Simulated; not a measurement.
# Li: an energy map of one atom

The task, for Li: map the energy of atom 1 (Li) over a plane.

Method: DFT r2SCAN, scalar-relativistic, plane waves, PAW.

## (1) Starting point

It takes space group P6_3/mmc (No. 194, hexagonal). Conventional cell: a = 3.111 Å, b = 3.111 Å, c = 5.093 Å, α = 90.00°, β = 90.00°, γ = 120.00°. Around Li (site symmetry -6m2) lie 12 Li at 3.11 to 3.12 Å.

Coordinates:

```
Li
1.0
     3.11100    0.00000    0.00000
    -1.55550    2.69421    0.00000
     0.00000    0.00000    5.09300
Li
2
Direct
  0.33333 0.66667 0.25000
  0.66667 0.33333 0.75000
```

Source of the structure: the Crystallography Open Database.

## (2) Quick check of gap, pressure and forces

Contents of input.yaml:

```yaml
crystal:
  lattice:
    - [3.1110021516, 0.0, 0.0]
    - [-1.5555010758, 2.6942068945, 0.0]
    - [0.0, 0.0, 5.093]
  atoms:
    - { symbol: Li, position: [0.3333333333, 0.6666666667, 0.25] }
    - { symbol: Li, position: [0.6666666667, 0.3333333333, 0.75] }
basis:
  ecutwfc: 500
kpoints:
  mp_grid: { grid: [6, 6, 4] }
hamiltonian:
  xc: r2scan
scf:
  occupations: { method: gaussian, width: 0.1 }
output:
  forces: true
  stress: true
  eigenvalues: true
```

Launch:

```console
$ dft run input.yaml --threads 1 --pin off --max-ram 2560MiB --backend cpu --events-out ev --progress --plain --runs-dir out
```

Log, cut to the lines that bear on the results:

```text
[...]
SCF converged after 6 iterations
Free energy (F): -410.270225 eV
[...]
E sigma→0 (E₀):  -410.268319 eV
Entropy (-TS):   -0.003813 eV (-1.906 meV/atom)
Fermi energy:    0.780335 eV
[...]
--- Forces (eV/Å), atoms counted from 1 ---
  atom   1  Li     0.00000000    -0.00000000     0.00000000
  atom   2  Li    -0.00000000     0.00000000     0.00000000
[...]
--- Stress (GPa, compression-positive) ---
        0.371857       0.000000       0.000000
       -0.000000       0.371857       0.000000
        0.000000       0.000000      -1.285107
  P = ⅓ Tr σ = -0.1805 GPa (-1.805 kbar)
--- Band table (eV; the first three rows and the last of 21) ---
  k-point 0: bands = ["-47.2725", "-47.2570", "-2.9448", "0.9212", "3.8320", "14.2412", "14.2412"]
[...]
```

It took 2 s on 1 thread of Arm Neoverse V1, shared host; peak memory 0.26 GiB.

No relaxation comes first: the listed cell is the starting point.

## (3) The reference: the undisturbed cell on the scan's mesh

Changes to input.yaml since step 2:

```diff
@@ -11,3 +11,3 @@
 kpoints:
-  mp_grid: { grid: [6, 6, 4] }
+  mp_grid: { grid: [18, 18, 10] }
 hamiltonian:
@@ -15,3 +15,3 @@
 scf:
-  occupations: { method: gaussian, width: 0.1 }
+  occupations: { method: gaussian, width: 0.15 }
 output:
@@ -20 +20,5 @@
   eigenvalues: true
+  write_density: true
+  write_potential: true
+  elf: true
+  volumetric_format: npy
```

Launch:

```console
$ dft run input.yaml --threads 1 --pin off --max-ram 2560MiB --backend cpu --events-out ev --progress --plain --runs-dir out
```

Log, cut to the lines that bear on the results:

```text
Warning: RAYON_NUM_THREADS=1 ignored (pool sized by the plan → 1); use --threads N
[...]
Pseudopotentials: kind: paw
Pseudopotential: Li, paw, valence charge 3, recommended cutoff 500 eV (meta_gga), Li.paw
Functional definition: r2SCAN
[...]
Crystal: 2 atoms, lattice volume = 42.688 Å³
Basis set: ecut = 500 eV, 1099 PW (Γ), exchange–correlation on 96×96×160 points (64 copies of the dense FFT grid, shifted against one another)
Bands: 7, of which v1, the nominal top of the filled ones, is band 3 counted from 1 (2 counted from 0)
Symmetry: 24 space group operations
Space group: P63/mmc (ITA 194), of the structure as read, at distance tolerance 3.5e-5 Å
k-points: 222 of 3240
[...]
SCF iter   1: F=—  HF=-410.275164 eV  |F-HF|=—  |Δ(HF+E_count)|=         —  Δρ=2.23e-3  dr2=7.09e-4  dr2_τ=5.96e-4  ethr=1.77e-3  ⟨swp⟩=4.2  Hψ=10895  notcnv=0
[...]
SCF iter   6: F=-410.275046 eV  HF=-410.275046 eV  |F-HF|=9.15e-12  |Δ(HF+E_count)|=   4.74e-9  Δρ=2.49e-7  dr2=3.04e-11  dr2_τ=1.32e-12  ethr=1.42e-11  ⟨swp⟩=3.5  Hψ=6154  notcnv=0
[...]
SCF converged after 6 iterations
Free energy (F): -410.275046 eV
[...]
E sigma→0 (E₀):  -410.270130 eV
Entropy (-TS):   -0.009833 eV (-4.916 meV/atom)
Fermi energy:    0.906802 eV
[...]
--- Forces (eV/Å), atoms counted from 1 ---
  atom   1  Li     0.00000000    -0.00000000     0.00000000
  atom   2  Li    -0.00000000     0.00000000     0.00000000
[...]
--- Stress (GPa, compression-positive) ---
       -0.234557       0.000000       0.000000
        0.000000      -0.234557       0.000000
        0.000000       0.000000      -0.176115
  P = ⅓ Tr σ = -0.2151 GPa (-2.151 kbar)
--- Band table (eV; the first three rows and the last of 222) ---
  k-point 0: bands = ["-47.2733", "-47.2579", "-2.9447", "0.9209", "3.8309", "14.2456", "14.2456"]
[...]
```

Run time: 11 s. Hardware: 1 thread of Arm Neoverse V1, shared host; peak memory 0.33 GiB.

Density in a lattice plane of the grid's cell (edges 3.11 and 5.09 Å, at 0.333 of the third edge), which holds Li.

Values in e/Å³, 12 rows by 8 columns:
```
0.05 0.05 0.05 0.05 0.05 0.06 0.06 0.05
0.05 0.05 0.05 0.05 0.18 1.87 1.15 0.08
0.05 0.05 0.05 0.05 0.79 7.30 4.81 0.18
0.05 0.05 0.05 0.05 0.18 1.87 1.15 0.08
0.05 0.05 0.05 0.05 0.05 0.06 0.06 0.05
0.05 0.05 0.05 0.05 0.05 0.05 0.05 0.05
0.05 0.05 0.05 0.05 0.05 0.05 0.05 0.05
0.05 0.05 0.05 0.05 0.05 0.05 0.05 0.05
0.05 0.05 0.05 0.05 0.05 0.05 0.05 0.05
0.05 0.05 0.05 0.05 0.05 0.05 0.05 0.05
0.05 0.05 0.05 0.05 0.05 0.05 0.05 0.05
0.05 0.05 0.05 0.05 0.05 0.05 0.05 0.05
```
Columns run along the first of these edges and rows up along the second, over one cell in 8 and 12 even steps from the bottom left corner. Atoms in the plane (fractional): Li at (0.67, 0.75).

ELF in the same plane.

Values, 12 rows by 8 columns:
```
0.51 0.63 0.61 0.40 0.07 0.03 0.03 0.15
0.22 0.57 0.52 0.07 0.10 0.72 0.57 0.02
0.10 0.54 0.45 0.04 0.51 0.99 0.99 0.10
0.22 0.58 0.52 0.07 0.10 0.72 0.57 0.02
0.51 0.63 0.61 0.40 0.07 0.03 0.03 0.15
0.61 0.63 0.62 0.60 0.53 0.46 0.48 0.56
0.51 0.41 0.43 0.54 0.61 0.63 0.63 0.60
0.22 0.08 0.11 0.31 0.55 0.62 0.61 0.51
0.10 0.03 0.04 0.20 0.50 0.61 0.60 0.44
0.22 0.08 0.11 0.31 0.55 0.62 0.61 0.51
0.51 0.41 0.43 0.54 0.61 0.63 0.63 0.60
0.61 0.63 0.62 0.60 0.53 0.46 0.48 0.56
```
Columns run along the first of these edges and rows up along the second, over one cell in 8 and 12 even steps from the bottom left corner. Atoms in the plane (fractional): Li at (0.67, 0.75).

Both are smooth fields of the valence electrons: close to the nuclei they are not physical.

Maxima of ELF outside the ion cores: 0.70 between the atoms, 2.2 Å from Li; 0.63 beside Li, off the lines to its neighbours, 1.7 Å from Li.

The reference gives a free energy of -410.2750 eV, pressure -0.22 GPa, largest force 0.000 eV/Å and gap on the mesh none (metal).

## (4) Next: an energy map of one atom

Atom 1 (Li) is moved by p along (0.000, 1.000, 0.000) and q along (0.000, 0.000, 1.000) (Å), all else fixed; its images in the other cells move with it. Points alike by symmetry are run once.

## (5) p = -0.200, q = -0.200

Changes to input.yaml since step 3:

```diff
@@ -6,3 +6,3 @@
   atoms:
-    - { symbol: Li, position: [0.3333333333, 0.6666666667, 0.25] }
+    - { symbol: Li, position: [0.296216659, 0.5924333179, 0.2107304143] }
     - { symbol: Li, position: [0.6666666667, 0.3333333333, 0.75] }
@@ -20,5 +20 @@
   eigenvalues: true
-  write_density: true
-  write_potential: true
-  elf: true
-  volumetric_format: npy
```

Launch:

```console
$ dft run input.yaml --threads 1 --pin off --max-ram 2560MiB --backend cpu --events-out ev --progress --plain --runs-dir out
```

Log, cut to the lines that bear on the results:

```text
Warning: RAYON_NUM_THREADS=1 ignored (pool sized by the plan → 1); use --threads N
[...]
[... 3 set-up lines as earlier in the session ...]
[...]
Crystal: 2 atoms, lattice volume = 42.688 Å³
Basis set: ecut = 500 eV, 1099 PW (Γ), exchange–correlation on 96×96×160 points (64 copies of the dense FFT grid, shifted against one another)
Bands: 7, of which v1, the nominal top of the filled ones, is band 3 counted from 1 (2 counted from 0)
Symmetry: 4 space group operations
Space group: C2/m (ITA 12), of the structure as read, at distance tolerance 3.5e-5 Å
k-points: 866 of 3240
[...]
SCF iter   1: F=—  HF=-410.246509 eV  |F-HF|=—  |Δ(HF+E_count)|=         —  Δρ=2.22e-3  dr2=7.79e-4  dr2_τ=6.31e-4  ethr=1.77e-3  ⟨swp⟩=4.1  Hψ=42564  notcnv=0
[...]
SCF iter   6: F=-410.246337 eV  HF=-410.246337 eV  |F-HF|=1.85e-9  |Δ(HF+E_count)|=   4.99e-9  Δρ=5.10e-6  dr2=2.27e-8  dr2_τ=2.07e-10  ethr=1.67e-9  ⟨swp⟩=4.1  Hψ=19697  notcnv=0
[...]
SCF converged after 6 iterations
Free energy (F): -410.246337 eV
[...]
E sigma→0 (E₀):  -410.241509 eV
Entropy (-TS):   -0.009656 eV (-4.828 meV/atom)
Fermi energy:    0.905792 eV
[...]
--- Forces (eV/Å), atoms counted from 1 ---
  atom   1  Li     0.00000000     0.03188489     0.25803784
  atom   2  Li     0.00000000    -0.03188489    -0.25803784
[...]
--- Stress (GPa, compression-positive) ---
        0.220032       0.000000       0.000000
        0.000000      -0.533232       0.105628
        0.000000       0.105628       0.194851
  P = ⅓ Tr σ = -0.0394 GPa (-0.394 kbar)
--- Band table (eV; the first three rows and the last of 866) ---
  k-point 0: bands = ["-47.2798", "-47.2611", "-2.9461", "0.9472", "3.7867", "13.9907", "14.4867"]
[...]
```

Run time: 31 s. Hardware: 1 thread of Arm Neoverse V1, shared host; peak memory 0.59 GiB.

## (6) p = -0.200, q = 0.000

Changes to input.yaml since step 5:

```diff
@@ -6,3 +6,3 @@
   atoms:
-    - { symbol: Li, position: [0.296216659, 0.5924333179, 0.2107304143] }
+    - { symbol: Li, position: [0.296216659, 0.5924333179, 0.25] }
     - { symbol: Li, position: [0.6666666667, 0.3333333333, 0.75] }
```

Launch:

```console
$ dft run input.yaml --threads 1 --pin off --max-ram 2560MiB --backend cpu --events-out ev --progress --plain --runs-dir out
```

Log, cut to the lines that bear on the results:

```text
Warning: RAYON_NUM_THREADS=1 ignored (pool sized by the plan → 1); use --threads N
[...]
[... 3 set-up lines as earlier in the session ...]
[...]
Crystal: 2 atoms, lattice volume = 42.688 Å³
Basis set: ecut = 500 eV, 1099 PW (Γ), exchange–correlation on 96×96×160 points (64 copies of the dense FFT grid, shifted against one another)
Bands: 7, of which v1, the nominal top of the filled ones, is band 3 counted from 1 (2 counted from 0)
Symmetry: 8 space group operations
Space group: Cmcm (ITA 63), of the structure as read, at distance tolerance 3.5e-5 Å
k-points: 546 of 3240
[...]
SCF iter   1: F=—  HF=-410.272030 eV  |F-HF|=—  |Δ(HF+E_count)|=         —  Δρ=2.24e-3  dr2=7.34e-4  dr2_τ=5.97e-4  ethr=1.77e-3  ⟨swp⟩=4.1  Hψ=26803  notcnv=0
[...]
SCF iter   6: F=-410.271875 eV  HF=-410.271875 eV  |F-HF|=1.42e-11  |Δ(HF+E_count)|=   4.75e-9  Δρ=2.57e-7  dr2=3.15e-11  dr2_τ=1.52e-12  ethr=1.44e-11  ⟨swp⟩=1.3  Hψ=11622  notcnv=0
[...]
SCF converged after 6 iterations
Free energy (F): -410.271875 eV
[...]
E sigma→0 (E₀):  -410.266926 eV
Entropy (-TS):   -0.009898 eV (-4.949 meV/atom)
Fermi energy:    0.907082 eV
[...]
--- Forces (eV/Å), atoms counted from 1 ---
  atom   1  Li     0.00000000     0.02886509     0.00000000
  atom   2  Li     0.00000000    -0.02886509     0.00000000
[...]
--- Stress (GPa, compression-positive) ---
        0.079885       0.000000       0.000000
        0.000000      -0.622005       0.000000
        0.000000       0.000000      -0.098316
  P = ⅓ Tr σ = -0.2135 GPa (-2.135 kbar)
--- Band table (eV; the first three rows and the last of 546) ---
  k-point 0: bands = ["-47.2770", "-47.2612", "-2.9442", "0.9188", "3.8322", "14.0420", "14.5250"]
[...]
```

It took 20 s on 1 thread of Arm Neoverse V1, shared host; peak memory 0.46 GiB.

## (7) Point p = 0.000, q = -0.200

Changes to input.yaml since step 6:

```diff
@@ -6,3 +6,3 @@
   atoms:
-    - { symbol: Li, position: [0.296216659, 0.5924333179, 0.25] }
+    - { symbol: Li, position: [0.3333333333, 0.6666666667, 0.2107304143] }
     - { symbol: Li, position: [0.6666666667, 0.3333333333, 0.75] }
```

Launch:

```console
$ dft run input.yaml --threads 1 --pin off --max-ram 2560MiB --backend cpu --events-out ev --progress --plain --runs-dir out
```

Log, cut to the lines that bear on the results:

```text
[...]
SCF converged after 6 iterations
Free energy (F): -410.249839 eV
[...]
E sigma→0 (E₀):  -410.245047 eV
Entropy (-TS):   -0.009583 eV (-4.791 meV/atom)
Fermi energy:    0.905727 eV
[...]
--- Forces (eV/Å), atoms counted from 1 ---
  atom   1  Li     0.00000000    -0.00000000     0.25465904
  atom   2  Li    -0.00000000     0.00000000    -0.25465904
[...]
--- Stress (GPa, compression-positive) ---
       -0.118616       0.000000       0.000000
       -0.000000      -0.118616      -0.000000
        0.000000       0.000000       0.114262
  P = ⅓ Tr σ = -0.0410 GPa (-0.410 kbar)
--- Band table (eV; the first three rows and the last of 330) ---
  k-point 0: bands = ["-47.2756", "-47.2574", "-2.9466", "0.9493", "3.7852", "14.2002", "14.2002"]
[...]
```

Run time: 12 s. Hardware: 1 thread of Arm Neoverse V1, shared host; peak memory 0.37 GiB.

## (8) Point p = 0.200, q = -0.200

Changes to input.yaml since step 7:

```diff
@@ -6,3 +6,3 @@
   atoms:
-    - { symbol: Li, position: [0.3333333333, 0.6666666667, 0.2107304143] }
+    - { symbol: Li, position: [0.3704500077, 0.7409000154, 0.2107304143] }
     - { symbol: Li, position: [0.6666666667, 0.3333333333, 0.75] }
```

Launch:

```console
$ dft run input.yaml --threads 1 --pin off --max-ram 2560MiB --backend cpu --events-out ev --progress --plain --runs-dir out
```

Log, cut to the lines that bear on the results:

```text
[...]
SCF converged after 6 iterations
Free energy (F): -410.245279 eV
[...]
E sigma→0 (E₀):  -410.240466 eV
Entropy (-TS):   -0.009626 eV (-4.813 meV/atom)
Fermi energy:    0.905407 eV
[...]
--- Forces (eV/Å), atoms counted from 1 ---
  atom   1  Li     0.00000000    -0.04774195     0.25899763
  atom   2  Li     0.00000000     0.04774195    -0.25899763
[...]
--- Stress (GPa, compression-positive) ---
       -0.483858       0.000000       0.000000
        0.000000       0.146003      -0.159753
        0.000000      -0.159753       0.216626
  P = ⅓ Tr σ = -0.0404 GPa (-0.404 kbar)
--- Band table (eV; the first three rows and the last of 866) ---
  k-point 0: bands = ["-47.2812", "-47.2624", "-2.9459", "0.9466", "3.7872", "14.0322", "14.4524"]
[...]
```

It took 31 s on 1 thread of Arm Neoverse V1, shared host; peak memory 0.59 GiB.

## (9) At p = 0.200, q = 0.000

Changes to input.yaml since step 8:

```diff
@@ -6,3 +6,3 @@
   atoms:
-    - { symbol: Li, position: [0.3704500077, 0.7409000154, 0.2107304143] }
+    - { symbol: Li, position: [0.3704500077, 0.7409000154, 0.25] }
     - { symbol: Li, position: [0.6666666667, 0.3333333333, 0.75] }
@@ -20 +20,5 @@
   eigenvalues: true
+  write_density: true
+  write_potential: true
+  elf: true
+  volumetric_format: npy
```

Launch:

```console
$ dft run input.yaml --threads 1 --pin off --max-ram 2560MiB --backend cpu --events-out ev --progress --plain --runs-dir out
```

Log, cut to the lines that bear on the results:

```text
[...]
SCF converged after 6 iterations
Free energy (F): -410.270909 eV
[...]
E sigma→0 (E₀):  -410.265979 eV
Entropy (-TS):   -0.009860 eV (-4.930 meV/atom)
Fermi energy:    0.906666 eV
[...]
--- Forces (eV/Å), atoms counted from 1 ---
  atom   1  Li     0.00000000    -0.04335816     0.00000000
  atom   2  Li     0.00000000     0.04335816     0.00000000
[...]
--- Stress (GPa, compression-positive) ---
       -0.575765       0.000000       0.000000
        0.000000       0.010879       0.000000
        0.000000       0.000000      -0.078141
  P = ⅓ Tr σ = -0.2143 GPa (-2.143 kbar)
--- Band table (eV; the first three rows and the last of 546) ---
  k-point 0: bands = ["-47.2782", "-47.2624", "-2.9440", "0.9182", "3.8327", "14.0827", "14.4914"]
[...]
```

It took 27 s on 1 thread of Arm Neoverse V1, shared host; peak memory 0.45 GiB.

Axes a, b and c in the maps are those of this run's conventional cell (a, b, c = 3.111, 5.388, 5.093 Å).

Density in a lattice plane of the grid's cell (edges 5.39 and 5.09 Å, at 0.000 of the third edge), which holds Li.

Ten even steps from ' ' (0.05 e/Å³) to '@' (7.39 e/Å³):
```
                                                
                                                
                              ..::..            
                            ::**@@**..          
                            ::**@@**..          
                              ..::..            
                                                
                                                
                                                
                                                
                                                
                ::::..                          
              ::##@@**..                        
              ::##@@**..                        
                ::::..                          
                                                
                                                
                                                
```
Columns run along the first of these edges and rows up along the second, over one cell in 24 and 18 even steps from the bottom left corner. Atoms in the plane (fractional): Li at (0.37, 0.25), Li at (0.67, 0.75).

ELF in the same plane.

Values, 12 rows by 12 columns:
```
0.68 0.67 0.65 0.63 0.63 0.59 0.37 0.05 0.03 0.04 0.39 0.64
0.65 0.63 0.60 0.61 0.63 0.54 0.06 0.22 0.77 0.20 0.09 0.56
0.64 0.60 0.56 0.59 0.61 0.49 0.02 0.68 0.97 0.79 0.04 0.50
0.65 0.63 0.60 0.61 0.63 0.54 0.06 0.22 0.77 0.20 0.09 0.56
0.68 0.67 0.65 0.64 0.63 0.59 0.37 0.05 0.03 0.04 0.39 0.64
0.70 0.69 0.66 0.58 0.47 0.46 0.51 0.48 0.45 0.52 0.63 0.68
0.68 0.67 0.55 0.14 0.03 0.03 0.17 0.53 0.62 0.63 0.64 0.66
0.65 0.63 0.30 0.02 0.65 0.57 0.02 0.35 0.62 0.62 0.60 0.61
0.63 0.61 0.19 0.08 0.99 0.99 0.02 0.24 0.60 0.61 0.56 0.58
0.65 0.63 0.30 0.02 0.65 0.58 0.02 0.35 0.62 0.62 0.60 0.61
0.68 0.67 0.55 0.14 0.03 0.03 0.17 0.53 0.62 0.63 0.64 0.66
0.70 0.69 0.66 0.58 0.47 0.46 0.51 0.48 0.45 0.52 0.63 0.68
```
Columns run along the first of these edges and rows up along the second, over one cell in 12 and 12 even steps from the bottom left corner. Atoms in the plane (fractional): Li at (0.37, 0.25), Li at (0.67, 0.75).

Both are smooth fields of the valence electrons: close to the nuclei they are not physical.

Outside the cores ELF peaks at 0.70 between the atoms, 2.1 Å from Li; 0.64 beside Li, off the lines to its neighbours, 1.7 Å from Li.

## (10) At p = -0.200, q = -0.100

Changes to input.yaml since step 9:

```diff
@@ -6,3 +6,3 @@
   atoms:
-    - { symbol: Li, position: [0.3704500077, 0.7409000154, 0.25] }
+    - { symbol: Li, position: [0.296216659, 0.5924333179, 0.2303652071] }
     - { symbol: Li, position: [0.6666666667, 0.3333333333, 0.75] }
@@ -20,5 +20 @@
   eigenvalues: true
-  write_density: true
-  write_potential: true
-  elf: true
-  volumetric_format: npy
```

Launch:

```console
$ dft run input.yaml --threads 1 --pin off --max-ram 2560MiB --backend cpu --events-out ev --progress --plain --runs-dir out
```

Log, cut to the lines that bear on the results:

```text
[...]
SCF converged after 6 iterations
Free energy (F): -410.265541 eV
[...]
E sigma→0 (E₀):  -410.260641 eV
Entropy (-TS):   -0.009801 eV (-4.901 meV/atom)
Fermi energy:    0.907071 eV
[...]
--- Forces (eV/Å), atoms counted from 1 ---
  atom   1  Li     0.00000000     0.02960931     0.12703549
  atom   2  Li     0.00000000    -0.02960931    -0.12703549
[...]
--- Stress (GPa, compression-positive) ---
        0.113938       0.000000       0.000000
        0.000000      -0.600551       0.051960
        0.000000       0.051960      -0.023308
  P = ⅓ Tr σ = -0.1700 GPa (-1.700 kbar)
--- Band table (eV; the first three rows and the last of 866) ---
  k-point 0: bands = ["-47.2776", "-47.2612", "-2.9446", "0.9259", "3.8208", "14.0291", "14.5154"]
[...]
```

It took 32 s on 1 thread of Arm Neoverse V1, shared host; peak memory 0.6 GiB.

## (11) p = -0.100, q = -0.200

Changes to input.yaml since step 10:

```diff
@@ -6,3 +6,3 @@
   atoms:
-    - { symbol: Li, position: [0.296216659, 0.5924333179, 0.2303652071] }
+    - { symbol: Li, position: [0.3147749961, 0.6295499923, 0.2107304143] }
     - { symbol: Li, position: [0.6666666667, 0.3333333333, 0.75] }
```

Launch:

```console
$ dft run input.yaml --threads 1 --pin off --max-ram 2560MiB --backend cpu --events-out ev --progress --plain --runs-dir out
```

Log, cut to the lines that bear on the results:

```text
[...]
SCF converged after 6 iterations
Free energy (F): -410.248887 eV
[...]
E sigma→0 (E₀):  -410.244084 eV
Entropy (-TS):   -0.009607 eV (-4.803 meV/atom)
Fermi energy:    0.905741 eV
[...]
--- Forces (eV/Å), atoms counted from 1 ---
  atom   1  Li     0.00000000     0.01829401     0.25557130
  atom   2  Li     0.00000000    -0.01829401    -0.25557130
[...]
--- Stress (GPa, compression-positive) ---
        0.055340       0.000000       0.000000
        0.000000      -0.313372       0.060795
        0.000000       0.060795       0.136159
  P = ⅓ Tr σ = -0.0406 GPa (-0.406 kbar)
--- Band table (eV; the first three rows and the last of 866) ---
  k-point 0: bands = ["-47.2768", "-47.2585", "-2.9465", "0.9487", "3.7856", "14.0898", "14.3303"]
[...]
```

Wall time 30 s (1 thread of Arm Neoverse V1, shared host); peak memory 0.6 GiB.

## (12) p = -0.100, q = 0.000

Changes to input.yaml since step 11:

```diff
@@ -6,3 +6,3 @@
   atoms:
-    - { symbol: Li, position: [0.3147749961, 0.6295499923, 0.2107304143] }
+    - { symbol: Li, position: [0.3147749961, 0.6295499923, 0.25] }
     - { symbol: Li, position: [0.6666666667, 0.3333333333, 0.75] }
```

Launch:

```console
$ dft run input.yaml --threads 1 --pin off --max-ram 2560MiB --backend cpu --events-out ev --progress --plain --runs-dir out
```

Log, cut to the lines that bear on the results:

```text
[...]
SCF converged after 6 iterations
Free energy (F): -410.274184 eV
[...]
E sigma→0 (E₀):  -410.269258 eV
Entropy (-TS):   -0.009853 eV (-4.926 meV/atom)
Fermi energy:    0.906879 eV
[...]
--- Forces (eV/Å), atoms counted from 1 ---
  atom   1  Li     0.00000000     0.01656737     0.00000000
  atom   2  Li     0.00000000    -0.01656737     0.00000000
[...]
--- Stress (GPa, compression-positive) ---
       -0.072987       0.000000       0.000000
        0.000000      -0.416169       0.000000
        0.000000       0.000000      -0.154919
  P = ⅓ Tr σ = -0.2147 GPa (-2.147 kbar)
--- Band table (eV; the first three rows and the last of 546) ---
  k-point 0: bands = ["-47.2743", "-47.2588", "-2.9445", "0.9204", "3.8312", "14.1382", "14.3724"]
[...]
```

It took 20 s on 1 thread of Arm Neoverse V1, shared host; peak memory 0.46 GiB.

(Part 1 of 2 ends here.)
